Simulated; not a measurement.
**RuGe (quintet): PBE, BLYP, r2SCAN, B97M-V, PBE0, B3LYP over vertical spin and charge gaps, def2-QZVPP**

Aim: run RuGe (quintet) with these functionals over vertical spin and charge gaps, and hold them against the top wave-function level at the same points.

The runs use an electronic-structure code, Gaussian basis; def2-QZVPP, all electrons in the functionals.

To be run: PBE, BLYP, r2SCAN, B97M-V, PBE0, B3LYP, at charge 0, quintet; charge 0, triplet; charge 0, septet; charge 1, quartet; charge 1, sextet.

10 further runs of the same task are left out: 10 set aside as unsound or not needed. Runs told in other sessions of the task aren't counted.

### 1 The geometry

The geometry is a PBE0/def2-TZVP stationary point (not a proven minimum). No spin-orbit coupling is included. Elements past krypton take def2 core potentials. The filled d shell of Ge may be among the frozen orbitals whatever the setting's name suggests.

2 atoms, charge 0, spin multiplicity 5.

Atoms are counted from 1 here; the program's logs count them from 0.

Bond lengths: Ru1–Ge2 2.274 Å.

Coordinates:

```xyz
2

Ru    0.0000    0.0000    0.0000
Ge    0.0000    0.0000    2.2744
```

No dispersion term is added; B97M-V holds VV10 nonlocal correlation. B3LYP takes the VWN-RPA correlation.

The geometry shown and the zero of energy belong to the point charge 0, quintet. The yardstick, RCCSD(T), and other wave-function levels (R restricted, U unrestricted, valence and pair active spaces) come from earlier runs.

### 2 PBE, charge 0, quintet

Input file in.yaml:

```yaml
crystal:
  periodic: [false, false, false]
  atoms:
    - {symbol: Ru, position_ang: [0.000000, 0.000000, 0.000000]}
    - {symbol: Ge, position_ang: [0.000000, 0.000000, 2.274400]}
basis:
  gaussian: {orbitals: "def2-QZVPP.json"}
magnetization: {spin_polarized: true, initial_magnetization: 4}
hamiltonian: {xc: {name: PBE}}
output: {orbitals: {seedname: orbitals}}
```

Command:

```sh
> dft run in.yaml --threads 2 --pin off --events-out ev --progress --plain --max-ram 24576MiB --backend cuda --devices 0, --max-vram 18GiB
```

Standard output, cut to the lines that bear on the results:

```text
Functional definition: PBE
  name "PBE"
  cite "Perdew, Burke & Ernzerhof, Phys. Rev. Lett. 77, 3865 (1996) doi:10.1103/PhysRevLett.77.3865"
  parent pbe
[...]
892 factors; their error is unknown
[...]
mean field -59091.79613631 eV, -2171.5834541513 hartree, gradient 4.8e-6 eV, S^2 6.033695; 9 other end points of the search recorded, 0 dependent functions left out
reference -59091.79618164 eV, -2171.5834558172 hartree; 26, 22 occupied and 151, 155 virtual orbitals, 892 factors
Total energy: -59091.79618164 eV, -2171.5834558172 hartree
```

Run time: 30 s. Hardware: 1 × H100 (card shared with other runs) with 2 threads of AMD EPYC 7R13, shared host; peak host memory 0.87 GiB.

From the report: ⟨S²⟩ of the determinant 6.034 (pure quintet: 6.00).

### 3 PBE, charge 0, triplet

in.yaml, as its differences from that of step 2:

```diff
@@ -7,3 +7,3 @@
   gaussian: {orbitals: "def2-QZVPP.json"}
-magnetization: {spin_polarized: true, initial_magnetization: 4}
+magnetization: {spin_polarized: true, initial_magnetization: 2}
 hamiltonian: {xc: {name: PBE}}
```

Launched as before.

Standard output, cut to the lines that bear on the results:

```text
Functional definition: PBE
  name "PBE"
  cite "Perdew, Burke & Ernzerhof, Phys. Rev. Lett. 77, 3865 (1996) doi:10.1103/PhysRevLett.77.3865"
  parent pbe
[...]
892 factors; their error is unknown
[...]
mean field -59092.81948495 eV, -2171.6210615202 hartree, gradient 5.9e-6 eV, S^2 2.136120; 14 other end points of the search recorded, 0 dependent functions left out
reference -59092.81952356 eV, -2171.6210629391 hartree; 25, 23 occupied and 152, 154 virtual orbitals, 892 factors
Total energy: -59092.81952356 eV, -2171.6210629391 hartree
```

Run time: 28 s. Hardware: 1 × H100 (card shared with other runs) with 2 threads of AMD EPYC 7R13, shared host; peak host memory 0.86 GiB.

From the report: ⟨S²⟩ of the determinant 2.136 (pure triplet: 2.00).

From charge 0, quintet: -23.6 kcal/mol.

### 4 PBE, charge 0, septet

in.yaml, as its differences from that of step 3:

```diff
@@ -7,3 +7,3 @@
   gaussian: {orbitals: "def2-QZVPP.json"}
-magnetization: {spin_polarized: true, initial_magnetization: 2}
+magnetization: {spin_polarized: true, initial_magnetization: 6}
 hamiltonian: {xc: {name: PBE}}
```

Launched as before.

Standard output, cut to the lines that bear on the results:

```text
Functional definition: PBE
  name "PBE"
  cite "Perdew, Burke & Ernzerhof, Phys. Rev. Lett. 77, 3865 (1996) doi:10.1103/PhysRevLett.77.3865"
  parent pbe
[...]
892 factors; their error is unknown
[...]
mean field -59090.12135021 eV, -2171.5219068973 hartree, gradient 9.0e-6 eV, S^2 12.003549; 14 other end points of the search recorded, 0 dependent functions left out
reference -59090.12139858 eV, -2171.5219086749 hartree; 27, 21 occupied and 150, 156 virtual orbitals, 892 factors
Total energy: -59090.12139858 eV, -2171.5219086749 hartree
```

Wall time 42 s (1 × H100 (card shared with other runs) with 2 threads of AMD EPYC 7R13, shared host); peak host memory 0.85 GiB.

From the report: ⟨S²⟩ of the determinant 12.004 (pure septet: 12.00).

From charge 0, quintet: +38.6 kcal/mol.

### 5 PBE, charge 1, quartet

in.yaml, as its differences from that of step 4:

```diff
@@ -7,3 +7,4 @@
   gaussian: {orbitals: "def2-QZVPP.json"}
-magnetization: {spin_polarized: true, initial_magnetization: 6}
+total_charge: 1
+magnetization: {spin_polarized: true, initial_magnetization: 3}
 hamiltonian: {xc: {name: PBE}}
```

Same command.

Standard output, cut to the lines that bear on the results:

```text
Functional definition: PBE
  name "PBE"
  cite "Perdew, Burke & Ernzerhof, Phys. Rev. Lett. 77, 3865 (1996) doi:10.1103/PhysRevLett.77.3865"
  parent pbe
[...]
892 factors; their error is unknown
[...]
mean field -59085.50434686 eV, -2171.3522351539 hartree, gradient 7.7e-6 eV, S^2 3.815606; 14 other end points of the search recorded, 0 dependent functions left out
reference -59085.50438772 eV, -2171.3522366553 hartree; 25, 22 occupied and 152, 155 virtual orbitals, 892 factors
Total energy: -59085.50438772 eV, -2171.3522366553 hartree
```

Run time: 36 s. Hardware: 1 × H100 (card shared with other runs) with 2 threads of AMD EPYC 7R13, shared host; peak host memory 0.83 GiB.

From the report: ⟨S²⟩ of the determinant 3.816 (pure quartet: 3.75).

From charge 0, quintet: +145.1 kcal/mol.

### 6 PBE, charge 1, sextet

in.yaml, as its differences from that of step 5:

```diff
@@ -8,3 +8,3 @@
 total_charge: 1
-magnetization: {spin_polarized: true, initial_magnetization: 3}
+magnetization: {spin_polarized: true, initial_magnetization: 5}
 hamiltonian: {xc: {name: PBE}}
```

The command is unchanged.

Standard output, cut to the lines that bear on the results:

```text
Functional definition: PBE
  name "PBE"
  cite "Perdew, Burke & Ernzerhof, Phys. Rev. Lett. 77, 3865 (1996) doi:10.1103/PhysRevLett.77.3865"
  parent pbe
[...]
892 factors; their error is unknown
[...]
mean field -59083.38547741 eV, -2171.2743681377 hartree, gradient 3.9e-6 eV, S^2 8.759956; 8 other end points of the search recorded, 0 dependent functions left out
reference -59083.38551759 eV, -2171.2743696144 hartree; 26, 21 occupied and 151, 156 virtual orbitals, 892 factors
Total energy: -59083.38551759 eV, -2171.2743696144 hartree
```

Wall time 41 s (1 × H100 (card shared with other runs) with 2 threads of AMD EPYC 7R13, shared host); peak host memory 0.86 GiB.

From the report: ⟨S²⟩ of the determinant 8.760 (pure sextet: 8.75).

From charge 0, quintet: +194.0 kcal/mol.

### 7 BLYP, charge 0, quintet

Input file in.yaml:

```yaml
crystal:
  periodic: [false, false, false]
  atoms:
    - {symbol: Ru, position_ang: [0.000000, 0.000000, 0.000000]}
    - {symbol: Ge, position_ang: [0.000000, 0.000000, 2.274400]}
basis:
  gaussian: {orbitals: "def2-QZVPP.json"}
magnetization: {spin_polarized: true, initial_magnetization: 4}
hamiltonian: {xc: {name: BLYP}}
```

Same command.

Standard output, cut to the lines that bear on the results:

```text
Functional definition: BLYP
  name "BLYP"
  cite "Becke, Phys. Rev. A 38, 3098 (1988) doi:10.1103/PhysRevA.38.3098"
  cite "Lee, Yang & Parr, Phys. Rev. B 37, 785 (1988) doi:10.1103/PhysRevB.37.785"
[...]
892 factors; their error is unknown
[...]
mean field -59100.77896442 eV, -2171.9135669955 hartree, gradient 6.2e-6 eV, S^2 6.030219; 11 other end points of the search recorded, 0 dependent functions left out
reference -59100.77921695 eV, -2171.9135762760 hartree; 26, 22 occupied and 151, 155 virtual orbitals, 892 factors
Total energy: -59100.77921695 eV, -2171.9135762760 hartree
```

Wall time 26 s (1 × H100 (card shared with other runs) with 2 threads of AMD EPYC 7R13, shared host); peak host memory 0.87 GiB.

From the report: ⟨S²⟩ of the determinant 6.030 (pure quintet: 6.00).

### 8 BLYP, charge 0, triplet

in.yaml, as its differences from that of step 7:

```diff
@@ -7,3 +7,3 @@
   gaussian: {orbitals: "def2-QZVPP.json"}
-magnetization: {spin_polarized: true, initial_magnetization: 4}
+magnetization: {spin_polarized: true, initial_magnetization: 2}
 hamiltonian: {xc: {name: BLYP}}
```

The command is unchanged.

Standard output, cut to the lines that bear on the results:

```text
Functional definition: BLYP
  name "BLYP"
  cite "Becke, Phys. Rev. A 38, 3098 (1988) doi:10.1103/PhysRevA.38.3098"
  cite "Lee, Yang & Parr, Phys. Rev. B 37, 785 (1988) doi:10.1103/PhysRevB.37.785"
[...]
892 factors; their error is unknown
[...]
mean field -59101.94327647 eV, -2171.9563546743 hartree, gradient 6.0e-6 eV, S^2 2.095280; 10 other end points of the search recorded, 0 dependent functions left out
reference -59101.94352079 eV, -2171.9563636530 hartree; 25, 23 occupied and 152, 154 virtual orbitals, 892 factors
Total energy: -59101.94352079 eV, -2171.9563636530 hartree
```

Wall time 27 s (1 × H100 (card shared with other runs) with 2 threads of AMD EPYC 7R13, shared host); peak host memory 0.86 GiB.

From the report: ⟨S²⟩ of the determinant 2.095 (pure triplet: 2.00).

From charge 0, quintet: -26.8 kcal/mol.

### 9 BLYP, charge 0, septet

in.yaml, as its differences from that of step 8:

```diff
@@ -7,3 +7,3 @@
   gaussian: {orbitals: "def2-QZVPP.json"}
-magnetization: {spin_polarized: true, initial_magnetization: 2}
+magnetization: {spin_polarized: true, initial_magnetization: 6}
 hamiltonian: {xc: {name: BLYP}}
```

The command is unchanged.

Standard output, cut to the lines that bear on the results:

```text
Functional definition: BLYP
  name "BLYP"
  cite "Becke, Phys. Rev. A 38, 3098 (1988) doi:10.1103/PhysRevA.38.3098"
  cite "Lee, Yang & Parr, Phys. Rev. B 37, 785 (1988) doi:10.1103/PhysRevB.37.785"
[...]
892 factors; their error is unknown
[...]
mean field -59098.94700383 eV, -2171.8462436857 hartree, gradient 3.7e-6 eV, S^2 12.002822; 10 other end points of the search recorded, 0 dependent functions left out
reference -59098.94725737 eV, -2171.8462530032 hartree; 27, 21 occupied and 150, 156 virtual orbitals, 892 factors
Total energy: -59098.94725737 eV, -2171.8462530032 hartree
```

Run time: 43 s. Hardware: 1 × H100 (card shared with other runs) with 2 threads of AMD EPYC 7R13, shared host; peak host memory 0.87 GiB.

From the report: ⟨S²⟩ of the determinant 12.003 (pure septet: 12.00).

From charge 0, quintet: +42.2 kcal/mol.

### 10 BLYP, charge 1, quartet

in.yaml, as its differences from that of step 9:

```diff
@@ -7,3 +7,4 @@
   gaussian: {orbitals: "def2-QZVPP.json"}
-magnetization: {spin_polarized: true, initial_magnetization: 6}
+total_charge: 1
+magnetization: {spin_polarized: true, initial_magnetization: 3}
 hamiltonian: {xc: {name: BLYP}}
```

Same command.

Standard output, cut to the lines that bear on the results:

```text
Functional definition: BLYP
  name "BLYP"
  cite "Becke, Phys. Rev. A 38, 3098 (1988) doi:10.1103/PhysRevA.38.3098"
  cite "Lee, Yang & Parr, Phys. Rev. B 37, 785 (1988) doi:10.1103/PhysRevB.37.785"
[...]
892 factors; their error is unknown
[...]
mean field -59094.64807519 eV, -2171.6882609722 hartree, gradient 3.2e-6 eV, S^2 3.805314; 12 other end points of the search recorded, 0 dependent functions left out
reference -59094.64833802 eV, -2171.6882706308 hartree; 25, 22 occupied and 152, 155 virtual orbitals, 892 factors
Total energy: -59094.64833802 eV, -2171.6882706308 hartree
```

It took 39 s on 1 × H100 (card shared with other runs) with 2 threads of AMD EPYC 7R13, shared host; peak host memory 0.85 GiB.

From the report: ⟨S²⟩ of the determinant 3.805 (pure quartet: 3.75).

From charge 0, quintet: +141.4 kcal/mol.

### 11 BLYP, charge 1, sextet

in.yaml, as its differences from that of step 10:

```diff
@@ -8,3 +8,3 @@
 total_charge: 1
-magnetization: {spin_polarized: true, initial_magnetization: 3}
+magnetization: {spin_polarized: true, initial_magnetization: 5}
 hamiltonian: {xc: {name: BLYP}}
```

Same command.

Standard output, cut to the lines that bear on the results:

```text
Functional definition: BLYP
  name "BLYP"
  cite "Becke, Phys. Rev. A 38, 3098 (1988) doi:10.1103/PhysRevA.38.3098"
  cite "Lee, Yang & Parr, Phys. Rev. B 37, 785 (1988) doi:10.1103/PhysRevB.37.785"
[...]
892 factors; their error is unknown
[...]
mean field -59092.43452246 eV, -2171.6069144096 hartree, gradient 6.6e-6 eV, S^2 8.760202; 9 other end points of the search recorded, 0 dependent functions left out
reference -59092.43478207 eV, -2171.6069239500 hartree; 26, 21 occupied and 151, 156 virtual orbitals, 892 factors
Total energy: -59092.43478207 eV, -2171.6069239500 hartree
```

It took 38 s on 1 × H100 (card shared with other runs) with 2 threads of AMD EPYC 7R13, shared host; peak host memory 0.87 GiB.

From the report: ⟨S²⟩ of the determinant 8.760 (pure sextet: 8.75).

From charge 0, quintet: +192.4 kcal/mol.

### 12 r2SCAN, charge 0, quintet

Input file in.yaml:

```yaml
crystal:
  periodic: [false, false, false]
  atoms:
    - {symbol: Ru, position_ang: [0.000000, 0.000000, 0.000000]}
    - {symbol: Ge, position_ang: [0.000000, 0.000000, 2.274400]}
basis:
  gaussian: {orbitals: "def2-QZVPP.json"}
magnetization: {spin_polarized: true, initial_magnetization: 4}
hamiltonian: {xc: {name: r2SCAN}}
```

Launched as before.

Standard output, cut to the lines that bear on the results:

```text
Functional definition: r2SCAN
  name "r2SCAN"
  cite "Furness, Kaplan, Ning, Perdew & Sun, J. Phys. Chem. Lett. 11, 8208 (2020) doi:10.1021/acs.jpclett.0c02405"
  cite "Furness, Kaplan, Ning, Perdew & Sun, J. Phys. Chem. Lett. 11, 9248 (2020) doi:10.1021/acs.jpclett.0c03077"
  parent r2scan
[...]
892 factors; their error is unknown
[...]
mean field -59100.31265674 eV, -2171.8964305046 hartree, gradient 2.0e-6 eV, S^2 6.103273; 11 other end points of the search recorded, 0 dependent functions left out
reference -59100.31267887 eV, -2171.8964313179 hartree; 26, 22 occupied and 151, 155 virtual orbitals, 892 factors
Total energy: -59100.31267887 eV, -2171.8964313179 hartree
```

Run time: 20 s. Hardware: 1 × H100 (card shared with other runs) with 2 threads of AMD EPYC 7R13, shared host; peak host memory 0.87 GiB.

From the report: ⟨S²⟩ of the determinant 6.103 (pure quintet: 6.00).

### 13 r2SCAN, charge 0, triplet

in.yaml, as its differences from that of step 12:

```diff
@@ -7,3 +7,3 @@
   gaussian: {orbitals: "def2-QZVPP.json"}
-magnetization: {spin_polarized: true, initial_magnetization: 4}
+magnetization: {spin_polarized: true, initial_magnetization: 2}
 hamiltonian: {xc: {name: r2SCAN}}
```

The command is unchanged.

Standard output, cut to the lines that bear on the results:

```text
Functional definition: r2SCAN
  name "r2SCAN"
  cite "Furness, Kaplan, Ning, Perdew & Sun, J. Phys. Chem. Lett. 11, 8208 (2020) doi:10.1021/acs.jpclett.0c02405"
  cite "Furness, Kaplan, Ning, Perdew & Sun, J. Phys. Chem. Lett. 11, 9248 (2020) doi:10.1021/acs.jpclett.0c03077"
  parent r2scan
[...]
892 factors; their error is unknown
[...]
mean field -59101.05449143 eV, -2171.9236924265 hartree, gradient 4.8e-6 eV, S^2 2.407969; 11 other end points of the search recorded, 0 dependent functions left out
reference -59101.05451213 eV, -2171.9236931871 hartree; 25, 23 occupied and 152, 154 virtual orbitals, 892 factors
Total energy: -59101.05451213 eV, -2171.9236931871 hartree
```

Wall time 16 s (1 × H100 (card shared with other runs) with 2 threads of AMD EPYC 7R13, shared host); peak host memory 0.87 GiB.

From the report: ⟨S²⟩ of the determinant 2.408 (pure triplet: 2.00).

From charge 0, quintet: -17.1 kcal/mol.

(Part 1 of 3 ends here.)
